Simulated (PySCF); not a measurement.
# GeHF (SMILES [F][GeH]) at wB97X-V/STO-6G

What is the vertical singlet–triplet gap of GeHF at wB97X-V/STO-6G? Input form: a Python script.

Program for the calculation: PySCF 2.14.0.

4 further runs of the same task are left out: 4 set aside as unsound or not needed.

### 1 The system as given

The species is GeHF (3 atoms), meant as a singlet with charge 0. As SMILES, `[F][GeH]`. The shape is that of a PBE0-D4/def2-TZVP optimisation.

Bond lengths: F1–Ge2 1.757 Å, Ge2–H3 1.609 Å. Angles: F1–Ge2–H3 94.2°.

### 2 A single-point energy at wB97X-V/STO-6G

The input, job.py:

```python
from pyscf import gto, dft

mol = gto.M(
    atom='''
F        0.672100       1.012600       0.469700
Ge      -0.657900       0.195200      -0.335600
H       -0.025200      -1.272700      -0.147400
''',
    spin=0,
    basis='sto-6g',
    verbose=4,
    max_memory=1860,
    charge=0,
)

mf = dft.RKS(mol)
mf.xc = 'wb97x-v'
mf.grids.level = 5
mf.conv_tol = 1e-10
mf.nlcgrids.level = 1
mf.kernel()
if not mf.converged:
    mf = mf.newton().run(mf.mo_coeff, mf.mo_occ)

etot = mf.e_tot
print(f'total energy: {etot:.8f} hartree')
```

The run is started by

```bash
$ OMP_NUM_THREADS=1 python job.py
```

Log:

```text
PySCF version 2.14.0

[INPUT] num. atoms = 3
[INPUT] num. electrons = 42
[INPUT] charge = 0
[INPUT] spin (= nelec alpha-beta = 2S) = 0
[INPUT] symmetry False subgroup None
[INPUT] Mole.unit = angstrom
[INPUT] Symbol           X                Y                Z      unit          X                Y                Z       unit  Magmom
[INPUT]  1 F      0.672100000000   1.012600000000   0.469700000000 AA    1.270084928320   1.913536673735   0.887604360708 Bohr   0.0
[INPUT]  2 Ge    -0.657900000000   0.195200000000  -0.335600000000 AA   -1.243250817351   0.368874539515  -0.634192087404 Bohr   0.0
[INPUT]  3 H     -0.025200000000  -1.272700000000  -0.147400000000 AA   -0.047621098339  -2.405054438734  -0.278545630761 Bohr   0.0

nuclear repulsion = 99.212640404302
number of shells = 12
number of NR pGTOs = 144
number of NR cGTOs = 24
basis = sto-6g
ecp = {}

******** <class 'pyscf.dft.rks.RKS'> ********
method = RKS
initial guess = minao
damping factor = 0
level_shift factor = 0
DIIS = <class 'pyscf.scf.diis.CDIIS'>
diis_start_cycle = 1
diis_space = 8
diis_damp = 0
SCF conv_tol = 1e-10
SCF conv_tol_grad = None
SCF max_cycles = 50
direct_scf = True
direct_scf_tol = 1e-13
XC library pyscf.dft.libxc version 7.0.0
    S. Lehtola, C. Steigemann, M. J.T. Oliveira, and M. A.L. Marques.,  SoftwareX 7, 1–5 (2018)
XC functionals = wb97x-v
    N. Mardirossian and M. Head-Gordon.,  Phys. Chem. Chem. Phys. 16, 9904-9924 (2014)
radial grids:
    Treutler-Ahlrichs [JCP 102, 346 (1995); DOI:10.1063/1.469408] (M4) radial grids

becke partition: Becke, JCP 88, 2547 (1988); DOI:10.1063/1.454033
pruning grids: <function nwchem_prune>
grids dens level: 5
symmetrized grids: False
atomic radii adjust function: <function treutler_atomic_radii_adjust>
** Following is NLC and NLC Grids **
NLC functional = wb97x-v
radial grids:
    Treutler-Ahlrichs [JCP 102, 346 (1995); DOI:10.1063/1.469408] (M4) radial grids

becke partition: Becke, JCP 88, 2547 (1988); DOI:10.1063/1.454033
pruning grids: <function nwchem_prune>
grids dens level: 1
symmetrized grids: False
atomic radii adjust function: <function treutler_atomic_radii_adjust>
small_rho_cutoff = 0
Set gradient conv threshold to 1e-05
Initial guess from minao.
tot grids = 112160
tot grids = 15192
init E= -2163.12757614361
  HOMO = -0.457629807040534  LUMO = -0.29271698662803  gap/eV = 4.48751
cycle= 1 E= -2165.23422243657  delta_E= -2.11  |g|= 0.379  |ddm|= 1.95
  HOMO = -0.113531038820294  LUMO = 0.140541052280381  gap/eV = 6.91365
cycle= 2 E= -2165.25370626489  delta_E= -0.0195  |g|= 0.365  |ddm|= 1.09
  HOMO = -0.163149809433999  LUMO = 0.129148481118124  gap/eV = 7.95384
cycle= 3 E= -2165.30032238917  delta_E= -0.0466  |g|= 0.0493  |ddm|= 0.537
  HOMO = -0.204307172567317  LUMO = 0.121987024266325  gap/eV = 8.87892
cycle= 4 E= -2165.30168286198  delta_E= -0.00136  |g|= 0.0119  |ddm|= 0.101
  HOMO = -0.209246402598811  LUMO = 0.122014561102329  gap/eV = 9.01407
cycle= 5 E= -2165.30184171912  delta_E= -0.000159  |g|= 0.00334  |ddm|= 0.05
  HOMO = -0.210529381665072  LUMO = 0.120971420648785  gap/eV = 9.02060
cycle= 6 E= -2165.30185524628  delta_E= -1.35e-05  |g|= 0.00156  |ddm|= 0.0107
  HOMO = -0.210703261841575  LUMO = 0.121000760999867  gap/eV = 9.02613
cycle= 7 E= -2165.30186596397  delta_E= -1.07e-05  |g|= 0.000847  |ddm|= 0.0146
  HOMO = -0.210863609485927  LUMO = 0.120941218213784  gap/eV = 9.02887
cycle= 8 E= -2165.30187018431  delta_E= -4.22e-06  |g|= 0.00025  |ddm|= 0.0128
  HOMO = -0.210909156928257  LUMO = 0.120940567818946  gap/eV = 9.03009
cycle= 9 E= -2165.30187047332  delta_E= -2.89e-07  |g|= 3.76e-05  |ddm|= 0.004
  HOMO = -0.210916116277527  LUMO = 0.120937260440479  gap/eV = 9.03019
cycle= 10 E= -2165.30187047567  delta_E= -2.34e-09  |g|= 1.71e-05  |ddm|= 0.000203
  HOMO = -0.210916266664339  LUMO = 0.120937739631015  gap/eV = 9.03021
cycle= 11 E= -2165.30187047655  delta_E= -8.84e-10  |g|= 1.21e-05  |ddm|= 9.86e-05
  HOMO = -0.210915420560603  LUMO = 0.12093836375929  gap/eV = 9.03020
cycle= 12 E= -2165.3018704775  delta_E= -9.46e-10  |g|= 4.62e-06  |ddm|= 0.000185
  HOMO = -0.210916067514842  LUMO = 0.120937942790154  gap/eV = 9.03021
cycle= 13 E= -2165.30187047761  delta_E= -1.1e-10  |g|= 1.87e-06  |ddm|= 7.11e-05
  HOMO = -0.210915844476491  LUMO = 0.12093801949528  gap/eV = 9.03020
cycle= 14 E= -2165.30187047761  delta_E= -8.19e-12  |g|= 4.24e-07  |ddm|= 1.71e-05
  HOMO = -0.21091579888223  LUMO = 0.120938053427262  gap/eV = 9.03020
Extra cycle  E= -2165.30187047761  delta_E= -9.09e-13  |g|= 2.29e-07  |ddm|= 1.39e-06
converged SCF energy = -2165.30187047761
total energy: -2165.30187048 hartree
```

Wall time 36 s (1 thread of Arm Neoverse N1, shared host); peak memory 0.2 GiB.

### 3 The triplet

The input, input.py:

```python
from pyscf import gto, dft

mol = gto.Mole()
mol.atom = [
    ('F', (0.672100, 1.012600, 0.469700)),
    ('Ge', (-0.657900, 0.195200, -0.335600)),
    ('H', (-0.025200, -1.272700, -0.147400)),
]
mol.basis = 'sto-6g'
mol.charge = 0
mol.max_memory = 1860
mol.spin = 2
mol.verbose = 4
mol.build()

mf = dft.UKS(mol)
mf.xc = 'wb97x-v'
mf.conv_tol = 1e-10
mf.grids.level = 5
mf.nlcgrids.level = 1
mf.kernel()
if not mf.converged:
    mf = mf.newton().run(mf.mo_coeff, mf.mo_occ)

e_tot = mf.e_tot
print('E(%s) = %.9f' % ('WB97X-V', e_tot))
```

The run is started by

```bash
$ OMP_NUM_THREADS=1 python input.py
```

Log:

```text
PySCF version 2.14.0

[INPUT] num. atoms = 3
[INPUT] num. electrons = 42
[INPUT] charge = 0
[INPUT] spin (= nelec alpha-beta = 2S) = 2
[INPUT] symmetry False subgroup None
[INPUT] Mole.unit = angstrom
[INPUT] Symbol           X                Y                Z      unit          X                Y                Z       unit  Magmom
[INPUT]  1 F      0.672100000000   1.012600000000   0.469700000000 AA    1.270084928320   1.913536673735   0.887604360708 Bohr   0.0
[INPUT]  2 Ge    -0.657900000000   0.195200000000  -0.335600000000 AA   -1.243250817351   0.368874539515  -0.634192087404 Bohr   0.0
[INPUT]  3 H     -0.025200000000  -1.272700000000  -0.147400000000 AA   -0.047621098339  -2.405054438734  -0.278545630761 Bohr   0.0

nuclear repulsion = 99.212640404302
number of shells = 12
number of NR pGTOs = 144
number of NR cGTOs = 24
basis = sto-6g
ecp = {}

[... 45 lines left out ...]
WARN: HOMO -0.292716986628028 >= LUMO -0.457629807040536
[... 66 lines left out ...]
converged SCF energy = -2165.23900666375  <S^2> = 2.0024093  2S+1 = 3.0016058
E(WB97X-V) = -2165.239006664
```

It took 44 s on 1 thread of Arm Neoverse N1, shared host; peak memory 0.21 GiB.

### 4 Summary of results

At wB97X-V/STO-6G:

| quantity | value |
| --- | --- |
| singlet: total energy | -2165.30187 Eh |
| singlet: dipole moment | 0.22 D |
| singlet: HOMO energy | -5.74 eV |
| singlet: LUMO energy | 3.29 eV |
| singlet: HOMO–LUMO gap | 9.03 eV |
| triplet: total energy | -2165.23901 Eh |
| triplet: dipole moment | 0.56 D |
| triplet: HOMO energy (highest over α and β) | -4.39 eV |
| triplet: LUMO energy (lowest over α and β) | 1.18 eV |
| triplet: ⟨S²⟩ | 2.002 |
| vertical energy of the triplet above the singlet | 1.711 eV |

What this shows: At this shape the triplet lies 1.71 eV (39 kcal/mol) above the singlet. In a minimal basis such a difference can be off by several eV, whatever the method.
